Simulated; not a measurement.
**SrO: how the settings move a relaxation**

Aim: see which settings change the result for SrO, by how much, and at what cost.

The COD entry's cell or inner coordinates are ideal or old and differ from later refinements, so a difference from it is no clean test against experiment.

Method: reference: DFT, LDA, PAW with the program's default frozen-core files, scalar-relativistic; relaxation of cell and atoms.

### Step 1. The structure to begin with

The structure is cubic, space group Fm-3m (No. 225). Conventional cell: a = 5.133 Å, b = 5.133 Å, c = 5.133 Å, α = 90.00°, β = 90.00°, γ = 90.00°. Sr (site symmetry m-3m) has 6 O at 2.57 Å as nearest neighbours. O (site symmetry m-3m) is surrounded by 6 Sr at 2.57 Å.

Structure file:

```
CELL_PARAMETERS angstrom
0.00000 2.56630 2.56630
2.56630 0.00000 2.56630
2.56630 2.56630 0.00000
ATOMIC_POSITIONS crystal
Sr 0.50000 0.50000 0.50000
O 0.00000 0.00000 0.00000
```

### Step 2. Reference

The input, input.yaml:

```yaml
crystal:
  lattice:
    - [0.0, 2.5663, 2.5663]
    - [2.5663, 0.0, 2.5663]
    - [2.5663, 2.5663, 0.0]
  atoms:
    - { symbol: Sr, position: [0.5, 0.5, 0.5] }
    - { symbol: O, position: [0.0, 0.0, 0.0] }
kpoints:
  mp_grid: { grid: [12, 12, 12] }
scf:
  occupations: { method: fermi_dirac, width: 0.1 }
hamiltonian:
  xc: lda
  pseudopotentials: { kind: paw }
relax:
  f_tol: 0.002
  max_steps: 80
  cell: {}
output:
  forces: true
  stress: true
```

On the command line:

```bash
$ dft run input.yaml --threads 2 --pin off --max-ram 5120MiB --backend cpu --events-out ev --progress --plain --runs-dir out
```

The main lines of its log:

```text
[...]
Basis set: ecut = 420 eV, 645 PW (Γ)
[...]
k-points: 72 of 1728
[...]
SCF iter   1: F=—  HF=-4002.832447 eV  |F-HF|=—  |Δ(HF+E_count)|=         —  Δρ=1.63e-2  dr2=9.14e-2  ethr=1.77e-3  ⟨swp⟩=7.8  Hψ=6634  notcnv=0
preconditioner: auto → none  [insulator: Δε(μ)=2.871 eV  Ē_g=15.921 eV  σ=0.100 eV  W_gap=1.00  n_scr=8 (ndim 8)  ℏωp=23.9 eV  f_vac=0.000  D(μ)=0.00/eV (n_scr^D=0)  ε∞_Penn≈3.3]
SCF iter   2: F=—  HF=-4002.813236 eV  |F-HF|=—  |Δ(HF+E_count)|=   1.92e-2  Δρ=3.37e-3  dr2=3.69e-3  ethr=5.71e-4  ⟨swp⟩=1.9  Hψ=1582  notcnv=0
[...]
relax step   1: F+E_penalty+E_count = -4002.81243916 eV  Δ(F+E_penalty+E_count) = +0.000e0 eV  max|allowed force component| = 7.560e-31 eV/Å  Δτ_max = 0.0000 Å  P = -3.831 GPa  Ω = 33.803 Å³  (6 SCF iters, dr2 threshold 1.00e-7 eV, accepted)
[...]
Basis set: ecut = 420 eV, 609 PW (Γ)
[...]
relax step   2: F+E_penalty+E_count = -4002.81725044 eV  Δ(F+E_penalty+E_count) = -4.811e-3 eV  max|allowed force component| = 6.409e-31 eV/Å  Δτ_max = 0.0000 Å  P = +4.908 GPa  Ω = 31.193 Å³  energy of the carried Pulay correction = +8.678e-3 eV  (6 SCF iters
[...]
relax step   3: F+E_penalty+E_count = -4002.83205711 eV  Δ(F+E_penalty+E_count) = -1.962e-2 eV  max|allowed force component| = 4.602e-31 eV/Å  Δτ_max = 0.0000 Å  P = -0.271 GPa  Ω = 32.607 Å³  energy of the carried Pulay correction = +3.892e-3 eV  (7 SCF iters
[...]
relax step   4: F+E_penalty+E_count = -4002.83239468 eV  Δ(F+E_penalty+E_count) = -3.376e-4 eV  max|allowed force component| = 3.024e-30 eV/Å  Δτ_max = 0.0000 Å  P = -0.007 GPa  Ω = 32.526 Å³  energy of the carried Pulay correction = +4.159e-3 eV  (6 SCF iters
[...]
relax step   5: F+E_penalty+E_count = -4002.82897593 eV  Δ(F+E_penalty+E_count) = +3.419e-3 eV  max|allowed force component| = 4.207e-30 eV/Å  Δτ_max = 0.0000 Å  P = -0.179 GPa  Ω = 32.526 Å³  stress off target by 1.79e-1 GPa  SCF on the basis re-selected at t
[...]
relax step   6: F+E_penalty+E_count = -4002.82918148 eV  Δ(F+E_penalty+E_count) = -2.056e-4 eV  max|allowed force component| = 5.259e-31 eV/Å  Δτ_max = 0.0000 Å  P = -0.005 GPa  Ω = 32.473 Å³  energy of the carried Pulay correction = +1.750e-4 eV  (6 SCF iters
[...]
SCF iter   7: F=-4002.828972 eV  HF=-4002.828972 eV  |F-HF|=9.09e-13  |Δ(HF+E_count)|=    0.00e0  Δρ=2.06e-9  dr2=9.43e-16  ethr=1.00e-12  ⟨swp⟩=1.0  Hψ=864  notcnv=0
SCF iter   8: F=-4002.828972 eV  HF=-4002.828972 eV  |F-HF|=9.09e-13  |Δ(HF+E_count)|=  9.09e-13  Δρ=4.71e-10  dr2=8.20e-17  ethr=1.00e-12  ⟨swp⟩=3.1  Hψ=2819  notcnv=0
[...]
relax step   7: F+E_penalty+E_count = -4002.82897155 eV  Δ(F+E_penalty+E_count) = +2.099e-4 eV  max|allowed force component| = 8.875e-31 eV/Å  Δτ_max = 0.0000 Å  P = -0.010 GPa  Ω = 32.473 Å³  stress off target by 9.56e-3 GPa  SCF on the basis re-selected at t
[...]
SCF converged after 8 iterations
Free energy (F): -4002.828972 eV
[...]
E sigma→0 (E₀):  -4002.828972 eV
[...]
Fermi energy:    9.741033 eV
[...]
  P = ⅓ Tr σ = -0.0096 GPa (-0.096 kbar)
--- Relaxed structure (5 steps of the walk, 4 accepted, 2 SCFs on fresh bases) ---
[...]
```

Wall time 4 s (2 threads of Intel Xeon Platinum 8488C (Sapphire Rapids), shared host); peak memory 0.45 GiB.

### Step 3. A run with other settings

input.yaml, as its differences from that of step 2:

```diff
@@ -8,6 +8,7 @@
     - { symbol: O, position: [0.0, 0.0, 0.0] }
+  symmetry: { detect: false }
 kpoints:
-  mp_grid: { grid: [12, 12, 12] }
+  mp_grid: { grid: [8, 8, 8], shift: [0.5, 0.5, 0.5] }
 scf:
-  occupations: { method: fermi_dirac, width: 0.1 }
+  occupations: { method: fixed }
 hamiltonian:
```

On the command line:

```bash
$ dft run input.yaml --threads 2 --pin off --max-ram 5120MiB --backend cpu --events-out ev --progress --plain --runs-dir out
```

Standard output (excerpt; [...] marks lines left out):

```text
the start keeps a symmetry that the run doesn't impose, so 2 atoms are moved at random by 1.00e-2 Å, to let the relaxation leave a saddle point. relax.escape_saddle: false keeps them in place
[...]
Pseudopotentials: kind: paw
Pseudopotential: Sr, paw, valence charge 10, recommended cutoff 420 eV (normal), Sr.paw
Pseudopotential: O, paw, valence charge 6, recommended cutoff 420 eV (normal), O.paw
Functional definition: SPW92
[...]
Crystal: 2 atoms, lattice volume = 33.803 Å³
Basis set: ecut = 420 eV, 645 PW (Γ)
Bands: 12, of which v1, the nominal top of the filled ones, is band 8 counted from 1 (7 counted from 0)
Symmetry: 1 space group operations
k-points: 256 of 512 (time reversal used)
[...]
SCF iter   1: F=—  HF=-4002.832544 eV  |F-HF|=—  |Δ(HF+E_count)|=         —  Δρ=1.63e-2  dr2=9.25e-2  ethr=1.77e-3  ⟨swp⟩=6.1  Hψ=20063  notcnv=0  defer=502
[...]
relax step   1: F+E_penalty+E_count = -4002.81208737 eV  Δ(F+E_penalty+E_count) = +0.000e0 eV  max|allowed force component| = 3.383e-2 eV/Å  Δτ_max = 0.0000 Å  P = -3.822 GPa  Ω = 33.803 Å³  (6 SCF iters, dr2 threshold 1.00e-7 eV, accepted)
[...]
relax step   6: F+E_penalty+E_count = -4002.82917148 eV  Δ(F+E_penalty+E_count) = -2.053e-4 eV  max|allowed force component| = 1.319e-4 eV/Å  Δτ_max = 0.0001 Å  P = -0.005 GPa  Ω = 32.473 Å³  energy of the carried Pulay correction = +1.747e-4 eV  (4 SCF iters, dr2 threshold 8.32e-8 eV, accepted)
[...]
relax step   7: F+E_penalty+E_count = -4002.82898954 eV  Δ(F+E_penalty+E_count) = +1.819e-4 eV  max|allowed force component| = 1.380e-4 eV/Å  Δτ_max = 0.0000 Å  P = -0.010 GPa  Ω = 32.473 Å³  stress off target by 1.03e-2 GPa  SCF on the basis re-selected at this cell (its energy is not [...]
WARN: the relaxation ended near the 12 symmetry operations of its rattled start. A stable structure does so, and so can a saddle point along a move or strain that wasn't checked. `relax.random_displacement` or `relax.escape_saddle: true` tries the moves, and a distorted `crystal.lattice` a strain
SCF converged after 5 iterations
Free energy (F): -4002.828990 eV
[...]
E sigma→0 (E₀):  -4002.828990 eV
Fermi energy:    7.975420 eV
[...]
--- Forces (eV/Å), atoms counted from 1 ---
  atom   1  Sr    -0.00000658    -0.00013799    -0.00004258
  atom   2  O      0.00000661     0.00013794     0.00004259
[...]
--- Stress (GPa, compression-positive) ---
       -0.010019      -0.000241      -0.000290
       -0.000241      -0.009593       0.000171
       -0.000290       0.000171      -0.009942
  P = ⅓ Tr σ = -0.0099 GPa (-0.099 kbar)
--- Relaxed structure (5 steps of the walk, 4 accepted, 2 SCFs on fresh bases) ---
  F+E_penalty+E_count = -4002.82898954 eV   max|allowed force component| = 1.380e-4 eV/Å   (the final SCF, on the basis selected at the relaxed cell)
  cell:  # Å, volume = 32.4730 Å³
    - [7.171100468462913e-6, 2.532187003634976, 2.5321926466538267]
    - [2.5322042988551923, -3.24455208821767e-6, 2.532203062306383]
    - [2.5322031795908866, 2.5321963000232266, -2.125287782272297e-6]
  atoms:
    - { symbol: Sr, position: [0.49986653485547683, 0.500570095016825, 0.49996987513907576] }
    - { symbol: O, position: [-0.00014830931668633748, 0.0005776737373188311, -3.882843654958636e-5] }
```

Run time: 20 s. Hardware: 2 threads of Intel Xeon Platinum 8488C (Sapphire Rapids), shared host; peak memory 0.48 GiB.

### Step 4. Checking the result

This run ends as converged, with warnings (displaced walk ended near start symmetry, relaxation start displaced). Its log warns: «the relaxation ended near the 12 symmetry operations of its rattled start. A stable structure does so ...»

Fixed occupations are right only where a gap separates filled from empty bands at every k-point. This system has one (3.32 eV on the mesh), so they are sound here.

The occupations need no remedy; a run with other occupations serves as a check.

Changing the use of symmetry, k-point mesh and smearing moves the energy by 0.0 meV/atom (σ→0 values), and the gap on the mesh goes from 3.12 to 3.32 eV. More than one kind of setting changed, and this run alone doesn't tell their shares apart. A gap read on a mesh depends on which points the mesh holds, and a coarse mesh shifts the density too. Cost: 40 SCF cycles against 45, 20 s against 4 s.

### Step 5. All runs together

| run | ending | energy change | pressure (GPa) | gap (eV) | force (eV/Å) | cycles | time |
| --- | --- | --- | --- | --- | --- | --- | --- |
| reference | converged | 0 | 0.0 | 3.12 | 0.00 | 45 | 4 s |
| 1: symmetry.detect false, mp_grid.grid [8, 8, 8], mp_grid.shift [0.5, 0.5, 0.5], occupations.method fixed | converged | 0.0 meV/atom (σ→0) | 0.0 | 3.32 | 0.00 | 40 | 20 s |

What this shows: Changing the use of symmetry, k-point mesh and smearing moves the energy by 0.0 meV/atom (σ→0 values), and the gap on the mesh goes from 3.12 to 3.32 eV. More than one kind of setting changed, and this run alone doesn't tell their shares apart. A gap read on a mesh depends on which points the mesh holds, and a coarse mesh shifts the density too. Cost: 40 SCF cycles against 45, 20 s against 4 s.
